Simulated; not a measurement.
**Diffusion barrier of Pb in Si2Mo**

How high is the barrier in Si2Mo when Pb trades places with a neighbouring Si vacancy? Supercell of 24 sites; relaxed ends, then a climbing-image band.

Computed with an electronic-structure code (DFT PBE, scalar-relativistic, plane waves, PAW, unless a step's input says otherwise).

1 further run of the same task is left out (set aside as unsound or not needed).

### Step 1. The system as given

Symmetry: I4/mmm, No. 139, tetragonal system. The conventional cell has a = 3.217 Å, b = 3.217 Å, c = 7.873 Å, α = 90.00°, β = 90.00°, γ = 90.00°. Around Si (site symmetry 4mm) lie 5 Si at 2.60 to 2.64 Å and 5 Mo at 2.62 to 2.64 Å. Around Mo (site symmetry 4/mmm) lie 10 Si at 2.62 to 2.64 Å.

Structure file:

```
Si Mo
1.0
    -1.60842    1.60842    3.93651
     1.60842   -1.60842    3.93651
     1.60842    1.60842   -3.93651
Si Mo
2 1
Direct
  0.33510 0.33510 0.00000
  0.66490 0.66490 0.00000
  0.00000 0.00000 0.00000
```

This cell was relaxed beforehand with the same method: volume 13.58 Å³/atom, gap on the mesh none (metal).

### Step 2. Relaxing the first end

The supercell's rows are 0 2 2; 2 0 2; 1 1 0 in vectors of the relaxed cell. Atom 1 is the Pb that will move.

input.yaml

```yaml
crystal:
  lattice:
    - [6.4336947404, 0.0, 0.0]
    - [0.0, 6.4336947404, 0.0]
    - [0.0, 0.0, 7.8730199992]
  atoms:
    - { symbol: Pb, position: [0.0, 0.0, 0.3350991389] }
    - { symbol: Si, position: [0.5, 0.0, 0.3350991389] }
    - { symbol: Si, position: [0.0, 0.5, 0.3350991389] }
    - { symbol: Si, position: [0.25, 0.25, 0.8350991389] }
    - { symbol: Si, position: [0.5, 0.5, 0.3350991389] }
    - { symbol: Si, position: [0.75, 0.25, 0.8350991389] }
    - { symbol: Si, position: [0.25, 0.75, 0.8350991389] }
    - { symbol: Si, position: [0.75, 0.75, 0.8350991389] }
    - { symbol: Si, position: [0.5, 0.0, 0.6649008611] }
    - { symbol: Si, position: [0.0, 0.5, 0.6649008611] }
    - { symbol: Si, position: [0.25, 0.25, 0.1649008611] }
    - { symbol: Si, position: [0.5, 0.5, 0.6649008611] }
    - { symbol: Si, position: [0.75, 0.25, 0.1649008611] }
    - { symbol: Si, position: [0.25, 0.75, 0.1649008611] }
    - { symbol: Si, position: [0.75, 0.75, 0.1649008611] }
    - { symbol: Mo, position: [0.25, 0.25, 0.5] }
    - { symbol: Mo, position: [0.75, 0.25, 0.5] }
    - { symbol: Mo, position: [0.25, 0.75, 0.5] }
    - { symbol: Mo, position: [0.5, 0.5, 0.0] }
    - { symbol: Mo, position: [0.75, 0.75, 0.5] }
    - { symbol: Mo, position: [0.0, 0.5, 0.0] }
    - { symbol: Mo, position: [0.5, 0.0, 0.0] }
    - { symbol: Mo, position: [0.0, 0.0, 0.0] }
basis:
  ecutwfc: 420
  xc_grid: 2
kpoints:
  mp_grid: { grid: [4, 4, 3], shift: [0.5, 0.5, 0.0] }
hamiltonian:
  xc: pbe
scf:
  occupations: { method: gaussian, width: 0.1 }
output:
  forces: true
  stress: false
  eigenvalues: true
  write_density: true
  write_potential: true
  elf: true
  volumetric_format: npy
relax:
  adjacent_minimum: "off"
  f_tol: 0.02
  max_steps: 60
```

Launch:

```bash
$ dft run input.yaml --threads 4 --pin off --max-ram 10240MiB --backend cpu --events-out ev --progress --plain --runs-dir out
```

Log, cut to the lines that bear on the results:

```text
Warning: RAYON_NUM_THREADS=4 ignored (pool sized by the plan → 4); use --threads N
[...]
Pseudopotentials: kind: paw
Pseudopotential: Pb, paw, valence charge 14, recommended cutoff 420 eV (normal), Pb.paw
Pseudopotential: Si, paw, valence charge 4, recommended cutoff 420 eV (normal), Si.paw
Pseudopotential: Mo, paw, valence charge 14, recommended cutoff 420 eV (normal), Mo.paw
Functional definition: PBE
[...]
Crystal: 23 atoms, lattice volume = 325.883 Å³
Basis set: ecut = 420 eV, 6335 PW (Γ), exchange–correlation on 90×90×108 points (8 copies of the dense FFT grid, shifted against one another)
Bands: 114, of which v1, the nominal top of the filled ones, is band 91 counted from 1 (90 counted from 0)
Symmetry: 8 space group operations
Space group: P4mm (ITA 99), of the structure as read, at distance tolerance 6.9e-5 Å
k-points: 6 of 48 (time reversal used)
[...]
SCF iter   1: F=—  HF=-60460.397945 eV  |F-HF|=—  |Δ(HF+E_count)|=         —  Δρ=9.58e-3  dr2=5.63e-1  ethr=1.77e-3  ⟨swp⟩=8.7  Hψ=3365  notcnv=0  defer=8
[...]
relax step   1: F+E_penalty+E_count = -60460.31466175 eV  Δ(F+E_penalty+E_count) = +0.000e0 eV  max|allowed force component| = 2.181e0 eV/Å  Δτ_max = 0.0000 Å  (7 SCF iters, dr2 threshold 1.00e-5 eV, accepted)
[...]
relax step   5: F+E_penalty+E_count = -60461.61356181 eV  Δ(F+E_penalty+E_count) = -4.958e-2 eV  max|allowed force component| = 2.191e-1 eV/Å  Δτ_max = 0.0390 Å  (7 SCF iters, accepted)
[...]
relax step   6: F+E_penalty+E_count = -60461.61865756 eV  Δ(F+E_penalty+E_count) = -5.096e-3 eV  max|allowed force component| = 1.167e-1 eV/Å  Δτ_max = 0.0158 Å  (6 SCF iters, dr2 threshold 4.18e-6 eV, accepted)
[...]
SCF iter   5: F=-60461.619186 eV  HF=-60461.619186 eV  |F-HF|=1.49e-8  |Δ(HF+E_count)|=   3.98e-8  Δρ=1.98e-6  dr2=2.42e-8  ethr=2.02e-10  ⟨swp⟩=2.2  Hψ=998  notcnv=0
```

### Step 3. More of the same log: Pb on a Si site beside a Si vacancy, charge +0, atoms relaxed

The log, continued, cut to the lines that bear on the results:

```text
SCF iter   6: F=-60461.619186 eV  HF=-60461.619186 eV  |F-HF|=5.38e-10  |Δ(HF+E_count)|=   3.13e-9  Δρ=4.49e-7  dr2=1.37e-9  ethr=1.33e-11  ⟨swp⟩=13.0  Hψ=4828  notcnv=0
[...]
relax step   7: F+E_penalty+E_count = -60461.61918605 eV  Δ(F+E_penalty+E_count) = -5.285e-4 eV  max|allowed force component| = 4.840e-3 eV/Å  Δτ_max = 0.0054 Å  (6 SCF iters, dr2 threshold 1.18e-6 eV, accepted)
[...]
relax step   8: F+E_penalty+E_count = -60461.61918606 eV  Δ(F+E_penalty+E_count) = -4.511e-10 eV  max|allowed force component| = 4.851e-3 eV/Å  Δτ_max = 0.0000 Å  (7 SCF iters, accepted)
SCF converged after 7 iterations
Free energy (F): -60461.619186 eV
[...]
E sigma→0 (E₀):  -60461.594759 eV
Entropy (-TS):   -0.048854 eV (-2.124 meV/atom)
Fermi energy:    15.355316 eV
[...]
--- Forces (eV/Å), atoms counted from 1 ---
  atom   1  Pb     0.00000000     0.00000000     0.00046430
[...]
    - { symbol: Si, position: [0.5, 0.5, 0.6766103229287678] }
    - { symbol: Si, position: [0.7423771546270415, 0.2576228453729586, 0.15998597272926385] }
    - { symbol: Si, position: [0.2576228453729586, 0.7423771546270415, 0.15998597272926385] }
    - { symbol: Si, position: [0.7423771546270415, 0.7423771546270415, 0.15998597272926385] }
    - { symbol: Mo, position: [0.26617942483001805, 0.26617942483001805, 0.5032166093466323] }
    - { symbol: Mo, position: [0.733820575169982, 0.26617942483001805, 0.5032166093466323] }
    - { symbol: Mo, position: [0.26617942483001805, 0.733820575169982, 0.5032166093466323] }
    - { symbol: Mo, position: [0.5, 0.5, -0.002394775071666141] }
    - { symbol: Mo, position: [0.733820575169982, 0.733820575169982, 0.5032166093466323] }
    - { symbol: Mo, position: [-3.264146891664565e-19, 0.5, 0.0004860083224756594] }
    - { symbol: Mo, position: [0.5, -2.71096374840828e-20, 0.0004860083224756594] }
    - { symbol: Mo, position: [-3.264146891664564e-19, -2.71096374840828e-20, -0.0006133591041790891] }
```

Run time: 52 s. Hardware: 4 threads of AMD EPYC 7R43 (Zen 3), shared host; peak memory 1.1 GiB.

The steps of the relaxation:

| step | energy from step 1 (eV/cell) | largest force component (eV/Å) |
| --- | --- | --- |
| 1 | 0.0000 | 2.1805 |
| 2 | -1.0322 | 1.1642 |
| 3 | -1.2493 | 0.7426 |
| 4x | -1.2412 | 0.4271 |
| 5 | -1.2989 | 0.2191 |
| 6 | -1.3040 | 0.1167 |
| 7 | -1.3045 | 0.0048 |
| 8 | -1.3045 | 0.0049 |

Step 1 is the start. Step 8 solves the same geometry again. 1 step was tried and not accepted (4; marked x where the table lists them).

The largest move, 0.15 Å, is shared by several atoms, Mo16 among them.

The maps below use the cell's axes, with the origin moved to put the defect at the centre.

Density in a lattice plane of the grid's cell (edges 6.43 and 7.87 Å, at 0.515 of the third edge), which holds Pb and Si and Mo.

Values in e/Å³, 12 rows by 10 columns:
```
0.46 0.38 0.20 0.13 0.10 0.08 0.09 0.12 0.17 0.32
0.09 0.29 0.24 0.10 0.05 0.04 0.04 0.08 0.18 0.35
0.28 0.41 0.26 0.12 0.07 0.06 0.06 0.10 0.21 0.40
0.33 0.30 0.22 0.17 0.20 0.26 0.22 0.17 0.20 0.28
0.37 0.38 0.26 0.24 0.81 2.88 1.37 0.30 0.23 0.35
0.07 0.30 0.27 0.25 1.99 9.81 3.99 0.37 0.22 0.37
0.35 0.37 0.20 0.16 0.69 2.42 1.17 0.22 0.16 0.34
0.39 0.32 0.19 0.17 0.26 0.39 0.31 0.18 0.17 0.27
1.74 0.81 0.25 0.22 0.49 1.67 0.78 0.24 0.23 0.50
6.50 4.15 0.33 0.24 2.03 6.50 4.10 0.32 0.25 2.08
4.48 2.10 0.29 0.25 1.05 4.51 2.14 0.29 0.25 1.03
0.45 0.34 0.23 0.21 0.23 0.29 0.25 0.22 0.22 0.29
```
Columns run along the first of these edges and rows up along the second, over one cell in 10 and 12 even steps from the bottom left corner. Atoms in the plane (fractional): Pb at (0.52, 0.50), Si at (0.02, 0.49), Si at (0.02, 0.82), Mo at (0.02, 0.15), Mo at (0.52, 0.15).

ELF in the same plane.

Ten even steps from '0' (0.00) to '9' (0.77):
```
99853233322233333468
88863211211121112478
33465211100001113663
53587421100001235873
34798642211112347896
67776544333333445777
55655444444445445556
66776544444444545677
33797544410034445886
54486334300014334773
33464223420134312563
99863112444443211478
99753223444444222368
33334333333333333433
66423442256642344225
89832432598984243269
36942332784695133278
89832432599983243269
66323553357642454224
33334454322224554433
```
Columns run along the first of these edges and rows up along the second, over one cell in 20 and 20 even steps from the bottom left corner. Atoms in the plane (fractional): Pb at (0.52, 0.50), Si at (0.02, 0.49), Si at (0.02, 0.82), Mo at (0.02, 0.15), Mo at (0.52, 0.15).

Both are smooth fields of the valence electrons: close to the nuclei they are not physical.

Maxima of ELF outside the ion cores: 0.83 in the shell around Si, 0.8 Å from Si; 0.81 on the Si–Mo line, 0.9 Å from Si; 0.73 beside Si, off the lines to its neighbours, 1.0 Å from Si.

### Step 4. Changed: occupations.method methfessel_paxton, occupations.width 0.005

input.yaml

```yaml
crystal:
  lattice:
    - [6.4336947404, 0.0, 0.0]
    - [0.0, 6.4336947404, 0.0]
    - [0.0, 0.0, 7.8730199992]
  atoms:
    - { symbol: Pb, position: [0.0, 0.0, 0.3531058332] }
    - { symbol: Si, position: [0.5, 0.0, 0.3367880157] }
    - { symbol: Si, position: [0.0, 0.5, 0.3367880157] }
    - { symbol: Si, position: [0.2433577561, 0.2433577561, 0.8290781491] }
    - { symbol: Si, position: [0.5, 0.5, 0.3318019182] }
    - { symbol: Si, position: [0.7566422439, 0.2433577561, 0.8290781491] }
    - { symbol: Si, position: [0.2433577561, 0.7566422439, 0.8290781491] }
    - { symbol: Si, position: [0.7566422439, 0.7566422439, 0.8290781491] }
    - { symbol: Si, position: [0.5, 0.0, 0.666459113] }
    - { symbol: Si, position: [0.0, 0.5, 0.666459113] }
    - { symbol: Si, position: [0.2576228454, 0.2576228454, 0.1599859727] }
    - { symbol: Si, position: [0.5, 0.5, 0.6766103229] }
    - { symbol: Si, position: [0.7423771546, 0.2576228454, 0.1599859727] }
    - { symbol: Si, position: [0.2576228454, 0.7423771546, 0.1599859727] }
    - { symbol: Si, position: [0.7423771546, 0.7423771546, 0.1599859727] }
    - { symbol: Mo, position: [0.2661794248, 0.2661794248, 0.5032166093] }
    - { symbol: Mo, position: [0.7338205752, 0.2661794248, 0.5032166093] }
    - { symbol: Mo, position: [0.2661794248, 0.7338205752, 0.5032166093] }
    - { symbol: Mo, position: [0.5, 0.5, -0.0023947751] }
    - { symbol: Mo, position: [0.7338205752, 0.7338205752, 0.5032166093] }
    - { symbol: Mo, position: [0.0, 0.5, 0.0004860083] }
    - { symbol: Mo, position: [0.5, 0.0, 0.0004860083] }
    - { symbol: Mo, position: [0.0, 0.0, -0.0006133591] }
basis:
  ecutwfc: 420
  xc_grid: 2
kpoints:
  mp_grid: { grid: [4, 4, 3], shift: [0.5, 0.5, 0.0] }
hamiltonian:
  xc: pbe
scf:
  occupations: { method: methfessel_paxton, width: 0.005 }
output:
  forces: true
  eigenvalues: true
```

Launch:

```bash
$ dft run input.yaml --threads 4 --pin off --max-ram 10240MiB --backend cpu --events-out ev --progress --plain --runs-dir out
```

Log, cut to the lines that bear on the results:

```text
Warning: RAYON_NUM_THREADS=4 ignored (pool sized by the plan → 4); use --threads N
[...]
[... 5 set-up lines as earlier in the session ...]
[...]
Crystal: 23 atoms, lattice volume = 325.883 Å³
Basis set: ecut = 420 eV, 6335 PW (Γ), exchange–correlation on 90×90×108 points (8 copies of the dense FFT grid, shifted against one another)
Bands: 114, of which v1, the nominal top of the filled ones, is band 91 counted from 1 (90 counted from 0)
[... 2 set-up lines as earlier in the session ...]
k-points: 6 of 48 (time reversal used)
[...]
Free energy (F): -60461.593447 eV
[...]
E sigma→0 (E₀):  -60461.593447 eV
Entropy (-TS):   0.000001 eV (0.000 meV/atom)
Fermi energy:    15.368297 eV
Step filling:    the computed levels leave a gap of 0.0290 eV = 5.8 smearing widths at the electron count; against every level under it full and every level over it empty, smearing changes F+E_penalty+E_count by +4.70e-5 meV and its σ→0 estimate by -1.60e-4 meV
[...]
--- Forces (eV/Å), atoms counted from 1 ---
  atom   1  Pb     0.00000000     0.00000000    -0.02868947
  atom   2  Si     0.00000000     0.00000000     0.01549867
  atom   3  Si    -0.00000000     0.00000000     0.01549867
  atom   4  Si     0.06246188     0.06246188     0.00205833
  atom   5  Si    -0.00000000     0.00000000    -0.00827385
  atom   6  Si    -0.06246188     0.06246188     0.00205833
  atom   7  Si     0.06246188    -0.06246188     0.00205833
  atom   8  Si    -0.06246188    -0.06246188     0.00205833
[...]
--- Band table (eV; the first three rows and the last of 6) ---
[...]
```

Wall time 5 s (4 threads of AMD EPYC 7R43 (Zen 3), shared host); peak memory 1 GiB.

| run | ending | energy change | gap (eV) | force (eV/Å) | cycles | time |
| --- | --- | --- | --- | --- | --- | --- |
| step 2 | converged | 0 | 0.00 | 0.00 | - | 52 s |
| variant | converged | +0.1 meV/atom (σ→0) | 0.00 | 0.09 | 8 | 5 s |

Changing the smearing moves the energy by +0.1 meV/atom (σ→0 values), and the largest force goes from 0.00 to 0.09 eV/Å.

### Step 5. The cell after the jump, relaxed

Pb now sits on the site that was empty.

input.yaml: that of step 2 with these lines changed.

```diff
@@ -6,3 +6,3 @@
   atoms:
-    - { symbol: Pb, position: [0.0, 0.0, 0.3350991389] }
+    - { symbol: Pb, position: [0.0, 0.0, 0.6649008611] }
     - { symbol: Si, position: [0.5, 0.0, 0.3350991389] }
```

Launch:

```bash
$ dft run input.yaml --threads 4 --pin off --max-ram 10240MiB --backend cpu --events-out ev --progress --plain --runs-dir out
```

Log, cut to the lines that bear on the results:

```text
Warning: RAYON_NUM_THREADS=4 ignored (pool sized by the plan → 4); use --threads N
[...]
[... 5 set-up lines as earlier in the session ...]
[...]
Crystal: 23 atoms, lattice volume = 325.883 Å³
Basis set: ecut = 420 eV, 6335 PW (Γ), exchange–correlation on 90×90×108 points (8 copies of the dense FFT grid, shifted against one another)
Bands: 114, of which v1, the nominal top of the filled ones, is band 91 counted from 1 (90 counted from 0)
[... 2 set-up lines as earlier in the session ...]
k-points: 6 of 48 (time reversal used)
[...]
SCF iter   1: F=—  HF=-60460.396342 eV  |F-HF|=—  |Δ(HF+E_count)|=         —  Δρ=9.58e-3  dr2=5.62e-1  ethr=1.77e-3  ⟨swp⟩=8.2  Hψ=3277  notcnv=0  defer=9
[...]
relax step   1: F+E_penalty+E_count = -60460.31465841 eV  Δ(F+E_penalty+E_count) = +0.000e0 eV  max|allowed force component| = 2.181e0 eV/Å  Δτ_max = 0.0000 Å  (6 SCF iters, dr2 threshold 1.00e-5 eV, accepted)
[...]
relax step   6: F+E_penalty+E_count = -60461.61865704 eV  Δ(F+E_penalty+E_count) = -5.100e-3 eV  max|allowed force component| = 1.167e-1 eV/Å  Δτ_max = 0.0158 Å  (6 SCF iters, dr2 threshold 4.18e-6 eV, accepted)
[...]
relax step   7: F+E_penalty+E_count = -60461.61918605 eV  Δ(F+E_penalty+E_count) = -5.290e-4 eV  max|allowed force component| = 4.858e-3 eV/Å  Δτ_max = 0.0055 Å  (6 SCF iters, dr2 threshold 1.19e-6 eV, accepted)
[...]
SCF iter   1: F=—  HF=-60461.619065 eV  |F-HF|=—  |Δ(HF+E_count)|=         —  Δρ=2.31e-6  dr2=1.05e-8  ethr=4.54e-12  ⟨swp⟩=2.2  Hψ=1958  notcnv=0
```

### Step 6. The log goes on: Pb after trading places with the vacancy, charge +0, atoms relaxed

The log, continued, cut to the lines that bear on the results:

```text
[...]
SCF iter   2: F=—  HF=-60461.619186 eV  |F-HF|=—  |Δ(HF+E_count)|=   1.22e-4  Δρ=9.83e-7  dr2=2.02e-9  ethr=4.54e-12  ⟨swp⟩=6.5  Hψ=4386  notcnv=0
[...]
SCF iter   7: F=-60461.619186 eV  HF=-60461.619186 eV  |F-HF|=1.46e-11  |Δ(HF+E_count)|=  3.64e-11  Δρ=9.30e-8  dr2=1.49e-11  ethr=1.00e-12  ⟨swp⟩=5.0  Hψ=2592  notcnv=0
[...]
relax step   8: F+E_penalty+E_count = -60461.61918605 eV  Δ(F+E_penalty+E_count) = -5.239e-10 eV  max|allowed force component| = 4.869e-3 eV/Å  Δτ_max = 0.0000 Å  (7 SCF iters, accepted)
SCF converged after 7 iterations
Free energy (F): -60461.619186 eV
[...]
E sigma→0 (E₀):  -60461.594759 eV
Entropy (-TS):   -0.048854 eV (-2.124 meV/atom)
Fermi energy:    15.355316 eV
[...]
--- Forces (eV/Å), atoms counted from 1 ---
  atom   1  Pb    -0.00000000     0.00000000    -0.00046437
  atom   2  Si    -0.00000000     0.00000000     0.00133961
[...]
    - { symbol: Si, position: [0.5, 0.5, 0.6681980134107817] }
    - { symbol: Si, position: [0.7566422182294797, 0.24335778177052045, 0.17092185639896662] }
    - { symbol: Si, position: [0.24335778177052045, 0.7566422182294797, 0.17092185639896662] }
    - { symbol: Si, position: [0.7566422182294797, 0.7566422182294797, 0.17092185639896662] }
    - { symbol: Mo, position: [0.2661794151118531, 0.2661794151118531, 0.49678334270820346] }
    - { symbol: Mo, position: [0.7338205848881469, 0.2661794151118531, 0.49678334270820346] }
    - { symbol: Mo, position: [0.2661794151118531, 0.7338205848881469, 0.49678334270820346] }
    - { symbol: Mo, position: [0.5, 0.5, 0.0023946673021909173] }
    - { symbol: Mo, position: [0.7338205848881467, 0.7338205848881469, 0.49678334270820346] }
    - { symbol: Mo, position: [-1.8793573012614185e-19, 0.5, -0.0004859523954939509] }
    - { symbol: Mo, position: [0.5, -9.231930602687655e-20, -0.0004859523954939509] }
    - { symbol: Mo, position: [-1.8793573012614168e-19, -9.231930602687655e-20, 0.0006133792668694983] }
```

Run time: 54 s. Hardware: 4 threads of AMD EPYC 7R43 (Zen 3), shared host; peak memory 1.1 GiB.

Relaxation path:

```
step  energy from step 1 (eV/cell)  largest force component (eV/Å)
   1                        0.0000                          2.1808
   2                       -1.0322                          1.1642
   3                       -1.2493                          0.7426
  4x                       -1.2412                          0.4271
   5                       -1.2989                          0.2192
   6                       -1.3040                          0.1167
   7                       -1.3045                          0.0049
   8                       -1.3045                          0.0049
```

Step 1 is the start. Step 8 solves the same geometry again. 1 step was tried and not accepted (4; marked x where the table lists them).

The largest move, 0.15 Å, is shared by several atoms, Mo16 among them.

The maps below use the cell's axes, with the origin moved to put the defect at the centre.

Density in a lattice plane of the grid's cell (edges 6.43 and 7.87 Å, at 0.515 of the third edge), which holds Pb and Si and Mo.

Ten even steps from ' ' (0.04 e/Å³) to '@' (9.81 e/Å³):
```
....              ......              ..
++++--          ..==++++--          ..==
****==..        ::++****==..        ::++
**++--          ..==++++::          ..==
....              ......              ..
                                        
                                        
                    ....                
                ..--++==::              
                ..++@@%%==..            
                ..--**++::              
                  ......                
                                        
                                        
                                        
                                        
                                        
                                        
                                        
                                        
```
Columns run along the first of these edges and rows up along the second, over one cell in 20 and 20 even steps from the bottom left corner. Atoms in the plane (fractional): Pb at (0.52, 0.50), Si at (0.02, 0.18), Si at (0.02, 0.51), Mo at (0.02, 0.85), Mo at (0.52, 0.85).

ELF in the same plane.

Ten even steps from '0' (0.00) to '9' (0.77):
```
66323553357642454224
89832432599983243269
36942332784695133278
89832432598984243269
66423442256642344225
33334333333333333433
99753223444444222368
99863112444443211478
33464223420134312563
54486334300014334773
33797544410034445886
66776544444444545677
55655444444445445556
67776544333333445777
34798642211112347896
53587421100001235873
33465211100001113663
88863211211121112478
99853233322233333468
33334454322224554433
```
Columns run along the first of these edges and rows up along the second, over one cell in 20 and 20 even steps from the bottom left corner. Atoms in the plane (fractional): Pb at (0.52, 0.50), Si at (0.02, 0.18), Si at (0.02, 0.51), Mo at (0.02, 0.85), Mo at (0.52, 0.85).

Both are smooth fields of the valence electrons: close to the nuclei they are not physical.

Maxima of ELF outside the ion cores: 0.83 in the shell around Si, 0.8 Å from Si; 0.81 on the Si–Mo line, 0.9 Å from Si; 0.73 beside Si, off the lines to its neighbours, 1.0 Å from Si.

[end of part 1 of 2]
